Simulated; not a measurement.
# C6H5NO2: shape, modes and thermochemistry

Aim: relax C6H5NO2 from a cheap starting geometry, check the end point by its vibrations and derive ideal-gas thermochemistry, and look at its orbitals and charge.

Method: RKS PBE0-D4/def2-TZVP; program: unnamed code, Gaussian basis.

Plan: relaxation at PBE0-D4/def2-TZVP; harmonic vibrations at the same level; a single point in def2-TZVPP for the fields.

**The experiment to reproduce.**

From “Determination of the Lewis acidity of amide–AlCl3 based ionic liquid analogues by combined in situ IR titration and NMR methods”, 2018, pmc:9079758, for a solution of C6H5NO2 at 300 K: vibrational band 1346 cm⁻¹; vibrational band 1520 cm⁻¹; vibrational band 1537 cm⁻¹.

How close the calculation comes is told below.

## 1. The system as given

SMILES `O=[N+]([O-])c1ccccc1`, 14 atoms, charge 0, spin multiplicity 1.

Atoms are counted from 1 here; the program's logs count them from 0.

Bond lengths: O1–N2 1.213 Å, N2–O3 1.212 Å, N2–C4 1.443 Å, C4–C5 1.389 Å, C4–C9 1.389 Å, C5–C6 1.382 Å, C5–H10 1.079 Å, C6–C7 1.387 Å, C6–H11 1.079 Å, C7–C8 1.387 Å, C7–H12 1.080 Å, C8–C9 1.382 Å, C8–H13 1.079 Å, C9–H14 1.079 Å. Angles: O1–N2–O3 124.7°, O1–N2–C4 117.7°, O3–N2–C4 117.7°, N2–C4–C5 119.4°, N2–C4–C9 119.3°, C5–C4–C9 121.3°, C4–C5–C6 119.1°, C4–C5–H10 119.2°, C6–C5–H10 121.7°, C5–C6–C7 120.0°, C5–C6–H11 119.8°, C7–C6–H11 120.2°, C6–C7–C8 120.5°, C6–C7–H12 119.8°, C8–C7–H12 119.7°, C7–C8–C9 120.0°, C7–C8–H13 120.1°, C9–C8–H13 119.8° and more.

The start is a GFN2-xTB geometry.

## 2. Optimising with PBE0-D4/def2-TZVP

File in.yaml:

```yaml
crystal:
  periodic: [false, false, false]
  atoms:
    - {symbol: O, position_ang: [2.688610, -1.321970, -0.631850]}
    - {symbol: N, position_ang: [1.786310, -1.445730, 0.168650]}
    - {symbol: O, position_ang: [1.755920, -2.276990, 1.050820]}
    - {symbol: C, position_ang: [0.668470, -0.539290, 0.063210]}
    - {symbol: C, position_ang: [0.682640, 0.449980, -0.911950]}
    - {symbol: C, position_ang: [-0.391880, 1.313890, -1.007340]}
    - {symbol: C, position_ang: [-1.465320, 1.185370, -0.138380]}
    - {symbol: C, position_ang: [-1.470990, 0.193740, 0.831680]}
    - {symbol: C, position_ang: [-0.402100, -0.675680, 0.938410]}
    - {symbol: H, position_ang: [1.531880, 0.525010, -1.573770]}
    - {symbol: H, position_ang: [-0.393350, 2.087140, -1.759890]}
    - {symbol: H, position_ang: [-2.302800, 1.862020, -0.217470]}
    - {symbol: H, position_ang: [-2.309120, 0.098690, 1.504470]}
    - {symbol: H, position_ang: [-0.378270, -1.456170, 1.683420]}
basis:
  gaussian: {orbitals: def2-TZVP}
hamiltonian: {xc: pbe0, dispersion: d4}
relax: {f_tol: 0.005, max_steps: 150}
```

The run is started by

```
dft run in.yaml --threads 2 --pin off --events-out ev --progress --plain --max-ram 32768MiB --backend cuda --devices 0, --max-vram 18GiB
```

Standard output, shortened:

```text
Functional definition: PBE0
  name "PBE0"
  cite "Adamo & Barone, J. Chem. Phys. 110, 6158 (1999) doi:10.1063/1.478522"
  cite "Perdew, Burke & Ernzerhof, Phys. Rev. Lett. 77, 3865 (1996) doi:10.1103/PhysRevLett.77.3865"
  parent pbe
[...]
1757 factors; their error is unknown
[...]
mean field -11875.88812294 eV, -436.4308387518 hartree, gradient 3.6e-5 eV, S^2 0.000000; 0 other end points of the search recorded, 0 dependent functions left out
[...]
reference -11875.88815352 eV, -436.4308398757 hartree; 32, 32 occupied and 277, 277 virtual orbitals, 1757 factors
relax step   1: F+E_penalty+E_count = -11876.22435255 eV  Δ(F+E_penalty+E_count) = +0.000e0 eV  max|allowed force component| = 7.414e-1 eV/Å  Δτ_max = 0.0000 Å  (34 SCF iters, accepted)
[...]
relax step   4: F+E_penalty+E_count = -11876.23512573 eV  Δ(F+E_penalty+E_count) = -2.417e-4 eV  max|allowed force component| = 6.734e-3 eV/Å  Δτ_max = 0.0163 Å  (37 SCF iters, accepted)
[...]
relax step   5: F+E_penalty+E_count = -11876.23514559 eV  Δ(F+E_penalty+E_count) = -1.986e-5 eV  max|allowed force component| = 9.189e-4 eV/Å  Δτ_max = 0.0058 Å  (37 SCF iters, accepted)
1757 factors; their error is unknown
[...]
mean field -11875.89941647 eV, -436.4312537816 hartree, gradient 1.1e-5 eV, S^2 0.000000; 1 other end points of the search recorded, 0 dependent functions left out
[...]
reference -11875.89944708 eV, -436.4312549065 hartree; 32, 32 occupied and 277, 277 virtual orbitals, 1757 factors
Total energy: -11876.23517620 eV, -436.4435927239 hartree
Atom 0 at     2.706726    -1.308398    -0.615299 Å, force     0.000313     0.000919     0.000071 eV/Å
Atom 1 at     1.794448    -1.451795     0.169319 Å, force     0.000045    -0.000830    -0.000079 eV/Å
Atom 2 at     1.750513    -2.297702     1.035894 Å, force    -0.000543    -0.000491     0.000095 eV/Å
Atom 3 at     0.656878    -0.531535     0.061949 Å, force    -0.000039    -0.000079    -0.000567 eV/Å
Atom 4 at     0.681999     0.448278    -0.914661 Å, force     0.000381     0.000424     0.000311 eV/Å
Atom 5 at    -0.394763     1.313202    -1.009607 Å, force     0.000167    -0.000403    -0.000697 eV/Å
Atom 6 at    -1.468398     1.188049    -0.138544 Å, force     0.000388     0.000250     0.000377 eV/Å
Atom 7 at    -1.471795     0.196963     0.833486 Å, force     0.000068    -0.000417     0.000283 eV/Å
Atom 8 at    -0.401967    -0.675068     0.940968 Å, force     0.000415     0.000138     0.000689 eV/Å
Atom 9 at     1.533837     0.517803    -1.577008 Å, force    -0.000504    -0.000175     0.000436 eV/Å
Atom 10 at    -0.395232     2.087808    -1.766843 Å, force    -0.000527    -0.000072     0.000008 eV/Å
Atom 11 at    -2.308637     1.868008    -0.217734 Å, force    -0.000097    -0.000033    -0.000117 eV/Å
Atom 12 at    -2.311201     0.102063     1.511580 Å, force    -0.000156     0.000305    -0.000241 eV/Å
Atom 13 at    -0.372409    -1.457666     1.686512 Å, force     0.000090     0.000463    -0.000570 eV/Å
Dipole moment:    -0.735060     0.594729    -0.069342 e Å
```

It took 23 s on 1 × H100 (card shared with other runs) with 2 threads of AMD EPYC 7R13, shared host; peak host memory 0.93 GiB.

Step by step:

| step | energy from step 1 (eV) | largest force component (eV/Å) |
| --- | --- | --- |
| 1 | 0.0000 | 0.7414 |
| 2 | -0.0074 | 0.4098 |
| 3 | -0.0105 | 0.0910 |
| 4 | -0.0108 | 0.0067 |
| 5 | -0.0108 | 0.0009 |

Distances of close pairs at the start and the end, largest changes first:

```
  bond  before (Å)  after (Å)  change (Å)
 N2–C4       1.443      1.467      +0.024
 C4–C9       1.389      1.384      -0.006
 C4–C5       1.389      1.384      -0.006
C8–H13       1.079      1.083      +0.004
C6–H11       1.079      1.083      +0.004
C7–H12       1.080      1.084      +0.004
 C8–C9       1.382      1.384      +0.002
 C5–C6       1.382      1.384      +0.002
```

Mulliken charges at the end point, from the run's report:

O1 -0.31; N2 0.46; O3 -0.31; C4 0.07; C5 -0.18; C6 -0.08; C7 -0.11; C8 -0.08; C9 -0.18; H10 0.16; H11 0.13; H12 0.13; H13 0.13; H14 0.16

## 3. Vibrations by finite differences

File in.yaml:

```yaml
crystal:
  periodic: [false, false, false]
  atoms:
    - {symbol: O, position_ang: [2.706726, -1.308398, -0.615299]}
    - {symbol: N, position_ang: [1.794448, -1.451795, 0.169319]}
    - {symbol: O, position_ang: [1.750513, -2.297702, 1.035894]}
    - {symbol: C, position_ang: [0.656878, -0.531535, 0.061949]}
    - {symbol: C, position_ang: [0.681999, 0.448278, -0.914661]}
    - {symbol: C, position_ang: [-0.394763, 1.313202, -1.009607]}
    - {symbol: C, position_ang: [-1.468398, 1.188049, -0.138544]}
    - {symbol: C, position_ang: [-1.471795, 0.196963, 0.833486]}
    - {symbol: C, position_ang: [-0.401967, -0.675068, 0.940968]}
    - {symbol: H, position_ang: [1.533837, 0.517803, -1.577008]}
    - {symbol: H, position_ang: [-0.395232, 2.087808, -1.766843]}
    - {symbol: H, position_ang: [-2.308637, 1.868008, -0.217734]}
    - {symbol: H, position_ang: [-2.311201, 0.102063, 1.511580]}
    - {symbol: H, position_ang: [-0.372409, -1.457666, 1.686512]}
basis:
  gaussian: {orbitals: def2-TZVP}
hamiltonian: {xc: pbe0, dispersion: d4}
phonons: {temperatures: {t_min: 298.15, t_max: 900, t_step: 200}}
```

Same command.

Standard output, shortened:

```text
Functional definition: PBE0
  name "PBE0"
  cite "Adamo & Barone, J. Chem. Phys. 110, 6158 (1999) doi:10.1063/1.478522"
  cite "Perdew, Burke & Ernzerhof, Phys. Rev. Lett. 77, 3865 (1996) doi:10.1103/PhysRevLett.77.3865"
  parent pbe
[...]
1757 factors; their error is unknown
[...]
mean field -11875.89941648 eV, -436.4312537819 hartree, gradient 2.6e-5 eV, S^2 0.000000; 0 other end points of the search recorded, 0 dependent functions left out
[...]
reference -11875.89944709 eV, -436.4312549068 hartree; 32, 32 occupied and 277, 277 virtual orbitals, 1757 factors
[...]
1757 factors; their error is unknown
mean field -11875.89931518 eV, -436.4312500593 hartree, gradient 3.2e-6 eV, S^2 0.000000; 0 other end points of the search recorded, 0 dependent functions left out
[...]
reference -11875.89934579 eV, -436.4312511842 hartree; 32, 32 occupied and 277, 277 virtual orbitals, 1757 factors
[...]
Atom 7 at    -1.471795     0.196963     0.833486 Å, force     0.000079    -0.000402     0.000268 eV/Å
Atom 8 at    -0.401967    -0.675068     0.940968 Å, force     0.000421     0.000109     0.000702 eV/Å
Atom 9 at     1.533837     0.517803    -1.577008 Å, force    -0.000510    -0.000178     0.000443 eV/Å
Atom 10 at    -0.395232     2.087808    -1.766843 Å, force    -0.000527    -0.000069     0.000007 eV/Å
Atom 11 at    -2.308637     1.868008    -0.217734 Å, force    -0.000101    -0.000032    -0.000116 eV/Å
Atom 12 at    -2.311201     0.102063     1.511580 Å, force    -0.000171     0.000305    -0.000231 eV/Å
Atom 13 at    -0.372409    -1.457666     1.686512 Å, force     0.000085     0.000475    -0.000577 eV/Å
Dipole moment:    -0.735059     0.594728    -0.069342 e Å
Vibrations: 54.28 169.95 258.89 401.96 417.23 448.54 534.76 622.71 698.34 701.95 732.02 830.01 861.75 888.23 969.59 989.87 1006.76 1025.89 1053.20 1104.29 1140.18 1182.63 1198.83 1333.70 1386.85 1436.11 1499.80 1520.97 1650.22 1658.41 1697.33 3197.78 3211.22 3219.89 3244.76 3244.83 cm⁻¹, [...]
```

Run time: 3.4 min. Hardware: 1 × H100 (card shared with other runs) with 2 threads of AMD EPYC 7R13, shared host; peak host memory 0.94 GiB.

Motions are named by where the mode's potential energy lies. The modes, unscaled (a negative number is an imaginary wavenumber):

```csv
mode,cm⁻¹,motion
1,54,torsion
2,170,torsion
3,259,bend
4,402,bend with C–N stretch
5,417,torsion
6,449,torsion
7,535,bend
8,623,bend
9,698,torsion
10,702,bend
11,732,torsion
12,830,torsion
13,862,torsion
14,888,bend
15,970,torsion
16,990,torsion
17,1007,torsion
18,1026,bend with C–C stretch
19,1053,bend with C–C stretch
20,1104,bend
21,1140,bend with C–C stretch
22,1183,bend
23,1199,bend with C–C stretch
24,1334,bend
25,1387,C–C stretch
26,1436,N–O stretch
27,1500,bend
28,1521,bend
29,1650,N–O and C–C stretch
30,1658,C–C stretch
31,1697,N–O and C–C stretch
32,3198,C–H stretch
33,3211,C–H stretch
34,3220,C–H stretch
35,3245,C–H stretch
36,3245,C–H stretch
```

From these modes and the moments of inertia (298.15 K, 1 bar, symmetry number 2):

```
                term            value
   zero-point energy     272.7 kJ/mol
          H(298) − E     293.0 kJ/mol
entropy, translation  168.9 J/(mol K)
   entropy, rotation  113.6 J/(mol K)
  entropy, vibration   60.8 J/(mol K)
      entropy, total  343.3 J/(mol K)
```

## 4. Fields at the relaxed geometry

Edit in.yaml of step 3 so:

```diff
@@ -18,4 +18,4 @@
 basis:
-  gaussian: {orbitals: def2-TZVP}
+  gaussian: {orbitals: def2-TZVPP}
 hamiltonian: {xc: pbe0, dispersion: d4}
-phonons: {temperatures: {t_min: 298.15, t_max: 900, t_step: 200}}
+output: {orbitals: {seedname: orbitals}}
```

Launched as before.

Standard output:

```text
Functional definition: PBE0
  name "PBE0"
  cite "Adamo & Barone, J. Chem. Phys. 110, 6158 (1999) doi:10.1063/1.478522"
  cite "Perdew, Burke & Ernzerhof, Phys. Rev. Lett. 77, 3865 (1996) doi:10.1103/PhysRevLett.77.3865"
  parent pbe
  parameter a = 0.25
  parameter kappa = 0.804
  parameter beta = 0.06672455060314922
  exchange = (1 - a)*pbe_x(kappa = kappa, mu = beta*pi^2/3) + a*exact_x
  correlation = pbe_c(beta = beta)
1832 factors; their error is unknown
mean field evaluation 1: about -11865.4667 eV, gradient 7.2e1 eV
mean field evaluation 2: about -11858.2589 eV, gradient 9.6e1 eV
mean field evaluation 4: about -11875.8308 eV, gradient 6.6e0 eV
mean field evaluation 8: about -11875.9239 eV, gradient 2.1e-1 eV
mean field evaluation 16: about -11875.9495 eV, gradient 7.3e-4 eV
mean field -11875.94954573 eV, -436.4330959979 hartree, gradient 7.2e-5 eV, S^2 0.000000; 0 other end points of the search recorded, 0 dependent functions left out
reference -11875.94957660 eV, -436.4330971321 hartree; 32, 32 occupied and 317, 317 virtual orbitals, 1832 factors
Total energy: -11876.28530570 eV, -436.4454349493 hartree
```

Wall time 8 s (1 × H100 (card shared with other runs) with 2 threads of AMD EPYC 7R13, shared host); peak host memory 0.87 GiB.

Orbitals, density, ELF and potential are computed afterwards from the orbital file.

Frontier orbitals at PBE0-D4/def2-TZVPP, with the share of their density that lies nearest to each atom:

| orbital | energy (eV) | lies on |
| --- | --- | --- |
| HOMO-1 | -8.25 | C4, C7 about 28 % each; C6, C8 about 9 % each; C5, C9 about 6 % each |
| HOMO | -8.13 | 4 C atoms about 21 % each |
| LUMO | -2.47 | N2 23 %; O1, O3 about 19 % each; C7 10 % |

ELF in a plane through or near 14 of the atoms.

Values, 10 rows by 14 columns:
```
0.00 0.00 0.00 0.00 0.00 0.00 0.00 0.00 0.00 0.00 0.00 0.00 0.00 0.00
0.00 0.00 0.00 0.00 0.00 0.02 0.05 0.00 0.02 0.13 0.01 0.00 0.00 0.00
0.00 0.00 0.01 0.07 0.03 0.75 0.99 0.12 0.62 1.00 0.86 0.00 0.00 0.00
0.00 0.05 0.48 0.80 0.83 0.33 0.94 0.61 0.51 0.97 0.23 0.00 0.00 0.00
0.00 0.14 0.76 0.71 0.62 0.23 0.87 0.57 0.37 0.81 0.47 0.82 0.17 0.00
0.00 0.01 0.08 0.39 0.44 0.65 0.34 0.21 0.52 0.31 0.98 1.00 0.60 0.00
0.00 0.15 0.75 0.56 0.83 0.11 0.48 0.52 0.41 0.55 0.06 0.09 0.01 0.00
0.00 0.00 0.07 0.38 0.28 0.77 1.00 0.31 0.76 1.00 0.84 0.00 0.00 0.00
0.00 0.00 0.00 0.00 0.00 0.26 0.72 0.01 0.17 0.83 0.31 0.00 0.00 0.00
0.00 0.00 0.00 0.00 0.00 0.00 0.00 0.00 0.00 0.00 0.00 0.00 0.00 0.00
```
The map spans 11.2 Å across and 9.5 Å up, centred on the molecule. Atoms in the plane (x, y in Å): O1 (-2.9, -1.1), N2 (-2.3, 0.0), O3 (-2.9, 1.1), C4 (-0.8, 0.0), C5 (-0.2, -1.2), C6 (1.2, -1.2), C7 (1.9, 0.0), C8 (1.2, 1.2), C9 (-0.2, 1.2), H10 (-0.7, -2.1), H11 (1.7, -2.1), H12 (3.0, 0.0), H13 (1.7, 2.1), H14 (-0.7, 2.1).

log10 of the density (e/Å³) in the same plane.

Ten even steps from '0' (-4.0) to '9' (2.0):
```
0000000000000000000000000000
0000000000000000000000000000
0000000001122211222210000000
0000001112333322333321000000
0001223333455544455432100000
0012344444566655566543100000
0123456765567766676543210000
0124568875566977986543321000
0124567776567766776655432100
0123456787677655668766533100
0123456797677655668766533100
0124567876567766776655432100
0124568875567877886543321000
0123456665567766676543210000
0012344444566655566543100000
0001223333455544455432100000
0000001112333322333321000000
0000000001122211222210000000
0000000000000000000000000000
0000000000000000000000000000
```
The map spans 11.2 Å across and 9.5 Å up, centred on the molecule. Atoms in the plane (x, y in Å): O1 (-2.9, -1.1), N2 (-2.3, 0.0), O3 (-2.9, 1.1), C4 (-0.8, 0.0), C5 (-0.2, -1.2), C6 (1.2, -1.2), C7 (1.9, 0.0), C8 (1.2, 1.2), C9 (-0.2, 1.2), H10 (-0.7, -2.1), H11 (1.7, -2.1), H12 (3.0, 0.0), H13 (1.7, 2.1), H14 (-0.7, 2.1).

On the surface of density 0.002 e/bohr³ the electrostatic potential runs from -1.43 V near O1 to 1.33 V near H12.

## 5. Outcome

| quantity | value |
| --- | --- |
| point group | C2v |
| steps | 5 |
| shift from the start (rms) | 0.012 Å |
| total energy | -11876.2352 eV |
| dispersion term | -336 meV |
| dipole moment | 4.55 D |
| lowest, highest wavenumber | 54, 3245 cm⁻¹ |
| zero-point energy | 272.7 kJ/mol |
| entropy at 298.15 K | 343.3 J/(mol K) |
| HOMO, LUMO | -8.13, -2.47 eV |

What this shows: The relaxed geometry lies 0.012 Å (rms) from the start; the bond that changed most is N2–C4, from 1.443 to 1.467 Å. No mode is imaginary: a true minimum at this level. The stiffest mode, 3245 cm⁻¹, is a C–H stretch, and 2 modes under 200 cm⁻¹ make the vibrational entropy uncertain. Harmonic hybrid wavenumbers usually lie a few per cent above measured fundamentals. The largest Mulliken charge, +0.46 e, sits on N2. The HOMO lies mostly on 4 C atoms about 21 % each and the LUMO on N2 23 %; O1, O3 about 19 % each.

Measured bands beside the harmonic value that lies nearest after scaling by 0.96 (printed unscaled): 1346 cm⁻¹ (300 K; molecule solution; “Determination of the Lewis acidity of amide–AlCl3 based ionic liquid analogues by combined in situ IR titration and NMR methods”, 2018, pmc:9079758), calculated 1387 cm⁻¹; 1520 cm⁻¹ (300 K; molecule solution; “Determination of the Lewis acidity of amide–AlCl3 based ionic liquid analogues by combined in situ IR titration and NMR methods”, 2018, pmc:9079758), calculated 1521 cm⁻¹; 1537 cm⁻¹ (300 K; molecule solution; “Determination of the Lewis acidity of amide–AlCl3 based ionic liquid analogues by combined in situ IR titration and NMR methods”, 2018, pmc:9079758), calculated 1650 cm⁻¹. The calculated values lie +0.1 to +7.4 % away; anharmonicity is left out, and bands are matched by nearness alone, so a match can be wrong and a large miss can look smaller than it is.
